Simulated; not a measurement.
# MoS2: a test of stability by relaxation, part 3 of 4

This session takes MoS2 and sets out to break the symmetry and see whether a relaxation comes back and disturb the structure and relax it again.

DFT PBE+D3(BJ), scalar-relativistic, plane waves, PAW.

## (10) Changed: lower_state_search light, eigensolver.kind davidson, ecutwfc left out

input.yaml reads:

```yaml
crystal:
  lattice:
    - [1.5765553979, 0.9102246834, 5.997373112]
    - [-1.5765553979, 0.9102246834, 5.997373112]
    - [0.0, -1.8204493668, 5.997373112]
  atoms:
    - { symbol: Mo, position: [-0.0688466837, 0.032830165, 0.0214031819] }
    - { symbol: S, position: [0.7957945888, 0.718406303, 0.7488290973] }
    - { symbol: S, position: [0.6063520948, 0.5820635319, 0.5630677207] }
kpoints:
  mp_grid: { grid: [9, 9, 9] }
hamiltonian:
  xc: pbe
  dispersion: d3bj
scf:
  occupations: { method: gaussian, width: 0.05 }
  lower_state_search: light
  eigensolver: { kind: davidson }
output:
  forces: true
  eigenvalues: true
  stress: true
```

Command:

```
dft run input.yaml --threads 1 --pin off --max-ram 2560MiB --backend cpu --events-out ev --progress --plain --runs-dir out
```

The log of the run (excerpt; [...] marks lines left out):

```text
Warning: RAYON_NUM_THREADS=1 ignored (pool sized by the plan → 1); use --threads N
[...]
Pseudopotentials: kind: paw
Pseudopotential: Mo, paw, valence charge 14, recommended cutoff 420 eV (normal), Mo.paw
Pseudopotential: S, paw, valence charge 6, recommended cutoff 420 eV (normal), S.paw
Functional definition: PBE
[...]
Crystal: 3 atoms, lattice volume = 51.638 Å³
[...]
  atom   3  S     -2.38805891    -1.73174315    -3.68312773
[...]
--- Stress (GPa, compression-positive) ---
        2.972153      -6.478292      -0.300674
       -6.478292      10.901520       4.749115
       -0.300673       4.749116      13.152032
  P = ⅓ Tr σ = 9.0086 GPa (90.086 kbar)
--- Band table (eV; the first three rows and the last of 365) ---
  k-point 0: bands = ["-49.9610", "-24.1952", "-23.9767", "-23.8402", "-3.6894", "-1.8006", "4.3487", "7.6207", "7.7622", "8.7524", "9.7281", "10.6005", "11.1916", "12.2682", "13.2595", "14.0146"]
[...]
```

Run time: 18 s. Hardware: 1 thread of Intel Xeon 6975P-C (Granite Rapids), shared host; peak memory 0.5 GiB.

| run | ending | energy change | pressure (GPa) | gap (eV) | force (eV/Å) | cycles | time |
| --- | --- | --- | --- | --- | --- | --- | --- |
| step 9 | converged | 0 | 9.0 | 0.42 | 6.44 | 6 | 14 s |
| variant | converged | 0.0 meV/atom | 9.0 | 0.42 | 6.44 | 6 | 18 s |

The changed input (search for lower states and solver) leaves the energy the same to the digits printed.

## (11) Relaxation of the disturbed structure

input.yaml reads:

```yaml
crystal:
  lattice:
    - [1.5765553979, 0.9102246834, 5.997373112]
    - [-1.5765553979, 0.9102246834, 5.997373112]
    - [0.0, -1.8204493668, 5.997373112]
  atoms:
    - { symbol: Mo, position: [-0.0688466837, 0.032830165, 0.0214031819] }
    - { symbol: S, position: [0.7957945888, 0.718406303, 0.7488290973] }
    - { symbol: S, position: [0.6063520948, 0.5820635319, 0.5630677207] }
basis:
  ecutwfc: 420
kpoints:
  mp_grid: { grid: [9, 9, 9] }
hamiltonian:
  xc: pbe
  dispersion: d3bj
scf:
  occupations: { method: gaussian, width: 0.05 }
output:
  forces: true
  stress: true
  eigenvalues: true
  write_density: true
  write_potential: true
  elf: true
  volumetric_format: npy
relax:
  adjacent_minimum: "off"
  f_tol: 0.01
  max_steps: 80
```

Command:

```
dft run input.yaml --threads 1 --pin off --max-ram 2560MiB --backend cpu --events-out ev --progress --plain --runs-dir out
```

The log of the run:

```text
Warning: output.stress: scf.convergence.dr2_threshold = 1e-7 eV (the SCF's general default) is looser than the 3e-10 eV advised for a printed stress (1e-10 eV for each atom of the cell: 3). What an SCF threshold leaves in a stress goes as its square root, and in the free energy as the threshold itself, and one threshold admits the most on a small cell: of the crystals measured, under no hybrid functional and no lock of the moments, on runs that ended without the residual-converged pass, on stresses that held no estimate of that error, the worst erred by over 100 MPa in a component at 1e-7 eV an atom and by under 5 at 1e-10. Every solve of this run answers to scf.convergence.dr2_threshold, and the tensor of one is reported: a single SCF on the reported geometry and on this run's grids (its basis.xc_grid and basis.ecutrho_ratio typed), with scf.convergence.dr2_threshold at 3e-10 eV or tighter, prints it and tightens no other solve. Else set scf.convergence.dr2_threshold to 3e-10 eV or tighter. The threshold is an SCF's pass mark: one that does not reach it within its budget of iterations ends unconverged, or closes short of it on a stop that the run arms, and scf.convergence.dr2_threshold's page says what that costs each kind of run
Warning: RAYON_NUM_THREADS=1 ignored (pool sized by the plan → 1); use --threads N
basis.fft_grid_basis auto: the FFT boxes are laid along the combinations [[1, -1, 0], [0, 1, 0], [0, -1, 1]] of the cell's own vectors, 3.153, 6.268 and 3.153 Å long. The dense box has 24×45×24 points. Along the cell's own vectors, as sized, it would have 45×45×45, 3.52 times as many. basis.fft_grid_basis: typed keeps the cell's own vectors: state it where this run's energies or levels are differenced outside the engine with another run's, or held beside a run that keeps those vectors. Those combinations have planes normal to reciprocal vector 3, as the cell's own vectors have. Each planar average written beside output.write_density, output.write_potential has a row for each plane of the box: 24. The volumetric files lie along those combinations, not along the cell's own vectors: a cube or XSF file states them, and fields.json those of NumPy files.
Engine: dft, x86_64-unknown-linux-gnu
Pseudopotentials: kind: paw
Pseudopotential: Mo, paw, valence charge 14, recommended cutoff 420 eV (normal), Mo.paw
Pseudopotential: S, paw, valence charge 6, recommended cutoff 420 eV (normal), S.paw
Functional definition: PBE
  parameter kappa = 0.804
  parameter beta = 0.06672455060314922
  exchange = pbe_x(kappa = kappa, mu = beta*pi^2/3)
  correlation = pbe_c(beta = beta)
Crystal: 3 atoms, lattice volume = 51.638 Å³
Basis set: ecut = 420 eV, 999 PW (Γ), FFT grids on a1−a2, a2, −a2+a3, exchange–correlation on 48×90×48 points (8 copies of the dense FFT grid, shifted against one another)
Bands: 17, of which v1, the nominal top of the filled ones, is band 13 counted from 1 (12 counted from 0)
Symmetry: 1 space group operations
Space group: P1 (ITA 1), of the structure as read, at distance tolerance 3.7e-5 Å
k-points: 365 of 729 (time reversal used)
Non-local potential: Mo, projectors of the file, l = 0: 3, l = 1: 2, l = 2: 2, l = 3: 1
Non-local potential: S, projectors of the file, l = 0: 2, l = 1: 2, l = 2: 2
PAW form: soft (Blöchl's): semilocal exchange-correlation on the pseudo side does not see the compensation charge
PAW one-centre angular grid: Mo, 590 points (default); XC on 64 Gauss nodes
PAW one-centre angular grid: S, 110 points (default); XC on 64 Gauss nodes
Initial density: superposition of atomic densities (neutral atoms: chi_scale 0, normalization atom), corrected by the library's trained network
Initial wavefunctions: pseudopotential atomic-orbital guess
Functional: x = pbe(κ = 0.804, μ = 0.2195149727645171), c = pbe(β = 0.06672455060314922)
SCF iter   1: F=—  HF=-6763.049125 eV  |F-HF|=—  |Δ(HF+E_count)|=         —  Δρ=6.59e-3  dr2=7.33e-3  ethr=1.77e-3  ⟨swp⟩=5.9  Hψ=34458  notcnv=0
preconditioner: auto → none  [insulator: Δε(μ)=0.423 eV  Ē_g=8.260 eV  σ=0.050 eV  W_gap=1.00  n_scr=16 (ndim 8)  ℏωp=21.9 eV  f_vac=0.008  D(μ)=0.00/eV (n_scr^D=0)  ε∞_Penn≈8.0]
SCF iter   2: F=—  HF=-6763.050822 eV  |F-HF|=—  |Δ(HF+E_count)|=   1.70e-3  Δρ=3.28e-3  dr2=1.55e-3  ethr=2.82e-5  ⟨swp⟩=2.3  Hψ=12652  notcnv=0
SCF iter   3: F=—  HF=-6763.052463 eV  |F-HF|=—  |Δ(HF+E_count)|=   1.64e-3  Δρ=6.39e-4  dr2=2.32e-4  ethr=5.96e-6  ⟨swp⟩=2.0  Hψ=8758  notcnv=0
SCF iter   4: F=—  HF=-6763.052462 eV  |F-HF|=—  |Δ(HF+E_count)|=   1.48e-6  Δρ=1.18e-4  dr2=5.22e-6  ethr=8.91e-7  ⟨swp⟩=2.0  Hψ=8758  notcnv=0
iter 5 did not close the SCF: its close was put off for the readings that it lacked (scf_convergence_deferred on its scf_iter line)
SCF iter   5: F=-6763.052463 eV  HF=-6763.052464 eV  |F-HF|=8.50e-7  |Δ(HF+E_count)|=   2.25e-6  Δρ=3.89e-5  dr2=1.43e-6  ethr=2.01e-8  ⟨swp⟩=2.2  Hψ=9953  notcnv=0
SCF iter   6: F=-6763.052464 eV  HF=-6763.052464 eV  |F-HF|=1.64e-9  |Δ(HF+E_count)|=   8.00e-8  Δρ=1.06e-5  dr2=5.57e-8  ethr=5.51e-9  ⟨swp⟩=7.8  Hψ=45359  notcnv=0
SCF 1 converged in 6 iterations: F = -6763.052464 eV  dr2 = 5.57e-8
relax step   1: F+E_penalty+E_count = -6763.05246386 eV  Δ(F+E_penalty+E_count) = +0.000e0 eV  max|allowed force component| = 4.468e0 eV/Å  Δτ_max = 0.0000 Å  (6 SCF iters, dr2 threshold 2.50e-6 eV, accepted)
Initial density: handed on by an earlier stage of this run
Initial wavefunctions: those handed on with the density
iter 1 solved again at ethr=5.14e-4 eV; its pass at ethr=3.10e-3 eV (dr2=1.34e-1 eV) is discarded
SCF iter   1: F=—  HF=-6764.057565 eV  |F-HF|=—  |Δ(HF+E_count)|=         —  Δρ=1.78e-2  dr2=1.30e-1  ethr=5.14e-4  ⟨swp⟩=1.0  Hψ=39200  notcnv=0
preconditioner: auto → none  [insulator: Δε(μ)=0.859 eV  Ē_g=8.256 eV  σ=0.050 eV  W_gap=1.00  n_scr=16 (ndim 8)  ℏωp=21.9 eV  f_vac=0.008  D(μ)=0.00/eV (n_scr^D=0)  ε∞_Penn≈8.1]
SCF iter   2: F=—  HF=-6764.039297 eV  |F-HF|=—  |Δ(HF+E_count)|=   1.83e-2  Δρ=8.04e-3  dr2=1.82e-2  ethr=5.00e-4  ⟨swp⟩=3.0  Hψ=10726  notcnv=0
SCF iter   3: F=—  HF=-6764.039417 eV  |F-HF|=—  |Δ(HF+E_count)|=   1.20e-4  Δρ=1.36e-3  dr2=3.83e-4  ethr=6.99e-5  ⟨swp⟩=2.5  Hψ=9707  notcnv=0
SCF iter   4: F=—  HF=-6764.039529 eV  |F-HF|=—  |Δ(HF+E_count)|=   1.11e-4  Δρ=2.65e-4  dr2=5.08e-5  ethr=1.47e-6  ⟨swp⟩=2.2  Hψ=10103  notcnv=0
iter 5 did not close the SCF: its close was put off for the readings that it lacked (scf_convergence_deferred on its scf_iter line)
SCF iter   5: F=-6764.039519 eV  HF=-6764.039521 eV  |F-HF|=2.34e-6  |Δ(HF+E_count)|=   7.02e-6  Δρ=8.76e-5  dr2=3.88e-6  ethr=1.95e-7  ⟨swp⟩=2.0  Hψ=8769  notcnv=0
SCF iter   6: F=-6764.039521 eV  HF=-6764.039521 eV  |F-HF|=5.73e-10  |Δ(HF+E_count)|=   4.59e-7  Δρ=2.63e-5  dr2=1.29e-7  ethr=1.49e-8  ⟨swp⟩=8.6  Hψ=46811  notcnv=0
SCF 2 converged in 6 iterations: F = -6764.039521 eV  dr2 = 1.29e-7
relax step   2: F+E_penalty+E_count = -6764.03952103 eV  Δ(F+E_penalty+E_count) = -9.871e-1 eV  max|allowed force component| = 4.413e-1 eV/Å  Δτ_max = 0.1914 Å  (6 SCF iters, dr2 threshold 1.00e-4 eV, accepted)
SCF iter   1: F=—  HF=-6764.050614 eV  |F-HF|=—  |Δ(HF+E_count)|=         —  Δρ=2.19e-3  dr2=2.07e-3  ethr=1.30e-4  ⟨swp⟩=3.2  Hψ=19027  notcnv=0
preconditioner: auto → none  [insulator: Δε(μ)=0.881 eV  Ē_g=8.197 eV  σ=0.050 eV  W_gap=1.00  n_scr=16 (ndim 8)  ℏωp=21.9 eV  f_vac=0.008  D(μ)=0.00/eV (n_scr^D=0)  ε∞_Penn≈8.2]
SCF iter   2: F=—  HF=-6764.050201 eV  |F-HF|=—  |Δ(HF+E_count)|=   4.14e-4  Δρ=9.35e-4  dr2=2.72e-4  ethr=7.96e-6  ⟨swp⟩=1.4  Hψ=10324  notcnv=0
SCF iter   3: F=—  HF=-6764.050187 eV  |F-HF|=—  |Δ(HF+E_count)|=   1.42e-5  Δρ=1.92e-4  dr2=7.51e-6  ethr=1.05e-6  ⟨swp⟩=2.3  Hψ=9648  notcnv=0
iter 4 did not close the SCF: its close was put off for the readings that it lacked (scf_convergence_deferred on its scf_iter line)
SCF iter   4: F=-6764.050188 eV  HF=-6764.050188 eV  |F-HF|=5.86e-7  |Δ(HF+E_count)|=   1.66e-6  Δρ=3.40e-5  dr2=8.49e-7  ethr=2.89e-8  ⟨swp⟩=2.2  Hψ=9328  notcnv=0
iter 5 did not close the SCF: its close was put off for the readings that it lacked (scf_convergence_deferred on its scf_iter line)
SCF iter   5: F=-6764.050188 eV  HF=-6764.050188 eV  |F-HF|=9.21e-8  |Δ(HF+E_count)|=   6.69e-8  Δρ=1.08e-5  dr2=1.21e-7  ethr=3.27e-9  ⟨swp⟩=2.0  Hψ=8901  notcnv=0
SCF iter   6: F=-6764.050188 eV  HF=-6764.050188 eV  |F-HF|=5.26e-10  |Δ(HF+E_count)|=   2.62e-8  Δρ=3.05e-6  dr2=2.89e-9  ethr=4.64e-10  ⟨swp⟩=6.9  Hψ=40048  notcnv=0
SCF 3 converged in 6 iterations: F = -6764.050188 eV  dr2 = 2.89e-9
relax step   3: F+E_penalty+E_count = -6764.05018814 eV  Δ(F+E_penalty+E_count) = -1.067e-2 eV  max|allowed force component| = 6.134e-2 eV/Å  Δτ_max = 0.0278 Å  (6 SCF iters, dr2 threshold 1.22e-5 eV, accepted)
SCF iter   1: F=—  HF=-6764.050379 eV  |F-HF|=—  |Δ(HF+E_count)|=         —  Δρ=2.32e-4  dr2=2.34e-5  ethr=9.24e-7  ⟨swp⟩=2.1  Hψ=15899  notcnv=0
preconditioner: auto → none  [insulator: Δε(μ)=0.888 eV  Ē_g=8.205 eV  σ=0.050 eV  W_gap=1.00  n_scr=16 (ndim 8)  ℏωp=21.9 eV  f_vac=0.008  D(μ)=0.00/eV (n_scr^D=0)  ε∞_Penn≈8.1]
SCF iter   2: F=—  HF=-6764.050376 eV  |F-HF|=—  |Δ(HF+E_count)|=   3.33e-6  Δρ=9.66e-5  dr2=3.88e-6  ethr=9.01e-8  ⟨swp⟩=2.3  Hψ=11429  notcnv=0
SCF iter   3: F=—  HF=-6764.050376 eV  |F-HF|=—  |Δ(HF+E_count)|=   3.37e-7  Δρ=2.28e-5  dr2=2.93e-7  ethr=1.49e-8  ⟨swp⟩=2.5  Hψ=9171  notcnv=0
iter 4 did not close the SCF: its close was put off for the readings that it lacked (scf_convergence_deferred on its scf_iter line)
SCF iter   4: F=-6764.050376 eV  HF=-6764.050376 eV  |F-HF|=3.78e-8  |Δ(HF+E_count)|=   5.58e-8  Δρ=8.55e-6  dr2=5.52e-8  ethr=1.13e-9  ⟨swp⟩=2.0  Hψ=8906  notcnv=0
iter 5 did not close the SCF: its close was put off for the readings that it lacked (scf_convergence_deferred on its scf_iter line)
SCF iter   5: F=-6764.050376 eV  HF=-6764.050376 eV  |F-HF|=1.34e-9  |Δ(HF+E_count)|=   3.94e-9  Δρ=1.71e-6  dr2=2.17e-9  ethr=2.12e-10  ⟨swp⟩=2.0  Hψ=8265  notcnv=0
SCF iter   6: F=-6764.050376 eV  HF=-6764.050376 eV  |F-HF|=1.36e-11  |Δ(HF+E_count)|=  9.46e-11  Δρ=3.12e-7  dr2=4.37e-11  ethr=8.35e-12  ⟨swp⟩=5.5  Hψ=34550  notcnv=0
SCF 4 converged in 6 iterations: F = -6764.050376 eV  dr2 = 4.37e-11
relax step   4: F+E_penalty+E_count = -6764.05037564 eV  Δ(F+E_penalty+E_count) = -1.875e-4 eV  max|allowed force component| = 3.578e-4 eV/Å  Δτ_max = 0.0030 Å  (6 SCF iters, dr2 threshold 2.35e-7 eV, accepted)
iter 1 solved again at ethr=1.00e-12 eV; its pass at ethr=3.10e-3 eV (dr2=1.34e-10 eV) is discarded
SCF iter   1: F=—  HF=-6764.050373 eV  |F-HF|=—  |Δ(HF+E_count)|=         —  Δρ=8.43e-7  dr2=1.63e-10  ethr=1.00e-12  ⟨swp⟩=2.0  Hψ=24460  notcnv=0
preconditioner: auto → none  [insulator: Δε(μ)=0.887 eV  Ē_g=8.206 eV  σ=0.050 eV  W_gap=1.00  n_scr=16 (ndim 8)  ℏωp=21.9 eV  f_vac=0.008  D(μ)=0.00/eV (n_scr^D=0)  ε∞_Penn≈8.1]
iter 2 did not close the SCF: its close was put off for the readings that it lacked (scf_convergence_deferred on its scf_iter line)
SCF iter   2: F=-6764.050376 eV  HF=-6764.050376 eV  |F-HF|=1.58e-10  |Δ(HF+E_count)|=   2.33e-6  Δρ=5.70e-7  dr2=2.18e-10  ethr=1.00e-12  ⟨swp⟩=3.0  Hψ=13068  notcnv=0
iter 3 did not close the SCF: its close was put off for the readings that it lacked (scf_convergence_deferred on its scf_iter line)
SCF iter   3: F=-6764.050376 eV  HF=-6764.050376 eV  |F-HF|=2.46e-11  |Δ(HF+E_count)|=  3.64e-11  Δρ=3.59e-7  dr2=4.96e-11  ethr=1.00e-12  ⟨swp⟩=1.9  Hψ=8465  notcnv=0
iter 4 did not close the SCF: its close was put off for the readings that it lacked (scf_convergence_deferred on its scf_iter line)
SCF iter   4: F=-6764.050376 eV  HF=-6764.050376 eV  |F-HF|=1.18e-11  |Δ(HF+E_count)|=  1.82e-12  Δρ=1.80e-7  dr2=1.37e-11  ethr=1.00e-12  ⟨swp⟩=1.0  Hψ=6205  notcnv=0
iter 5 did not close the SCF: its close was put off for the readings that it lacked (scf_convergence_deferred on its scf_iter line)
SCF iter   5: F=-6764.050376 eV  HF=-6764.050376 eV  |F-HF|=9.09e-13  |Δ(HF+E_count)|=  2.73e-12  Δρ=1.60e-8  dr2=5.45e-14  ethr=1.00e-12  ⟨swp⟩=1.0  Hψ=6205  notcnv=0
SCF iter   6: F=-6764.050376 eV  HF=-6764.050376 eV  |F-HF|=9.09e-13  |Δ(HF+E_count)|=    0.00e0  Δρ=4.32e-9  dr2=4.36e-15  ethr=1.00e-12  ⟨swp⟩=4.0  Hψ=23609  notcnv=0
SCF 5 converged in 6 iterations: F = -6764.050376 eV  dr2 = 4.36e-15
relax step   5: F+E_penalty+E_count = -6764.05037564 eV  Δ(F+E_penalty+E_count) = -2.365e-11 eV  max|allowed force component| = 3.577e-4 eV/Å  Δτ_max = 0.0000 Å  (6 SCF iters, accepted)
SCF converged after 6 iterations
Free energy (F): -6764.050376 eV
Harris-Foulkes:  -6764.050376 eV  (|F-HF|=9.09e-13)
Internal energy: -6764.050376 eV  (E = F + TS)
E sigma→0 (E₀):  -6764.050376 eV
Fermi energy:    12.061152 eV
--- Per-component energies (eV) ---
  E_band       = -140.968702
  E_kinetic    = 657.245046
  E_local      = -1851.624226  (includes V_loc(G=0)·N_el)
  E_nonlocal   = 199.300783
  E_hartree    = 706.642749
  E_xc         = -379.040787
  E_vxc        = -405.749958  (∫ρ·V_xc dr)
  E_paw        = -4401.597491  (= ΣΔE_a)
  E_vpaw       = -153.425883  (= ΣTr[D̂ρ^β])
  E_aug_tail   = 0.000040  (compensation charges beyond the density's cutoff)
  E_ewald      = -1693.655701
  E_disp       = -1.320787  (pairwise vdW)
  E_smearing   = -0.000000  (= −TS)
  E_closure    = -0.000000  (closes the sum)
  Σ components = -6764.050376   (vs F -6764.050376, Δ=0.00e0)
--- Forces (eV/Å), atoms counted from 1 ---
  atom   1  Mo     0.00002949    -0.00033448     0.00026292
  atom   2  S     -0.00004067     0.00019883     0.00009472
  atom   3  S      0.00001118     0.00013564    -0.00035766
  max |Σ_I F_I| component: 2.02e-8 eV/Å
--- Stress (GPa, compression-positive) ---
        0.002666      -0.000026      -0.000233
       -0.000026       0.001992       0.000280
       -0.000233       0.000280      -0.001239
  P = ⅓ Tr σ = 0.0011 GPa (0.011 kbar)
--- Band table (eV; the first three rows and the last of 365) ---
  k-point 0: bands = ["-49.9881", "-24.1501", "-23.9066", "-23.9066", "-3.5825", "-1.7825", "4.4584", "8.2414", "8.2414", "9.3332", "9.3333", "10.2767", "10.5416", "13.5747", "13.5749", "13.9934", "13.9935"]
  k-point 1: bands = ["-49.9831", "-24.1404", "-23.9559", "-23.9178", "-3.3893", "-1.7255", "4.6835", "7.8437", "8.4400", "8.7406", "9.0402", "10.2497", "10.6609", "13.4046", "13.5571", "13.7731", "13.9039"]
  k-point 2: bands = ["-49.9706", "-24.1157", "-24.0788", "-23.9459", "-2.8596", "-1.5694", "5.1754", "7.0634", "7.7296", "8.4459", "8.9643", "10.0359", "10.1770", "12.7700", "13.4350", "14.0386", "14.4103"]
  k-point 364: bands = ["-49.9469", "-24.3038", "-24.0691", "-23.9984", "-1.5666", "-1.2546", "4.9064", "5.9641", "6.6119", "7.6326", "9.1254", "9.9515", "10.0753", "13.1929", "13.5747", "14.9343", "14.9584"]
--- Relaxed structure (5 steps of the walk, 5 accepted, 0 SCFs on fresh bases) ---
  F+E_penalty+E_count = -6764.05037564 eV   max|allowed force component| = 3.577e-4 eV/Å
  atoms:
    - { symbol: Mo, position: [1.8623489297273584e-5, 1.923312971051514e-5, 1.2927666688203189e-5] }
    - { symbol: S, position: [0.7535431649465909, 0.7535411575596429, 0.7535469476935104] }
    - { symbol: S, position: [0.5797382114641119, 0.5797396092106468, 0.5797401245398016] }
```

Wall time 78 s (1 thread of Intel Xeon 6975P-C (Granite Rapids), shared host); peak memory 0.68 GiB.

Step by step:

```
step  E - E(step 1) (eV/cell)  largest force component (eV/Å)
   1                   0.0000                          4.4675
   2                  -0.9871                          0.4413
   3                  -0.9977                          0.0613
   4                  -0.9979                          0.0004
   5                  -0.9979                          0.0004
```

Step 1 is the start.

The maps below are laid out on this run's own conventional cell (a, b, c = 3.153, 3.153, 17.992 Å).

Density in a lattice plane of the grid's cell (edges 3.15 and 17.99 Å, at 0.000 of the third edge), which holds Mo and S.

Ten even steps from ' ' (0.00 e/Å³) to '@' (6.29 e/Å³):
```
..          
            
            
..          
  ..      ..
..          
      ..    
....      ..
....      ..
            
            
      ..    
      ..    
            
      ..    
            
            
            
..          
@@##      ##
```
Columns run along the first of these edges and rows up along the second, over one cell in 6 and 20 even steps from the bottom left corner. Atoms in the plane (fractional): Mo at (0.00, 0.00), S at (0.00, 0.75), S at (0.00, 0.58).

ELF in the same plane.

Ten even steps from ' ' (0.01) to '@' (0.94):
```
==::==**==::
..::##%%##::
    ..--..  
@@@@==  ==@@
  **##..##**
****::..::**
--::::--::--
::##**..**##
%%@@**  **@@
==..      ..
  ..**%%**..
  ::##%%##::
--::::::::::
::::::--::::
  ::##%%##::
    ==**==  
    ..::..  
..--##%%##--
==::==**==::
::##::::::##
```
Columns run along the first of these edges and rows up along the second, over one cell in 6 and 20 even steps from the bottom left corner. Atoms in the plane (fractional): Mo at (0.00, 0.00), S at (0.00, 0.75), S at (0.00, 0.58).

Both are smooth fields of the valence electrons: close to the nuclei they are not physical.

Outside the cores ELF peaks at 0.95 beside S, off the lines to its neighbours, 0.8 Å from S; 0.87 on the S–Mo line, 0.8 Å from S; 0.86 in the shell around S, 0.8 Å from S.

(Part 3 of 4 ends here.)
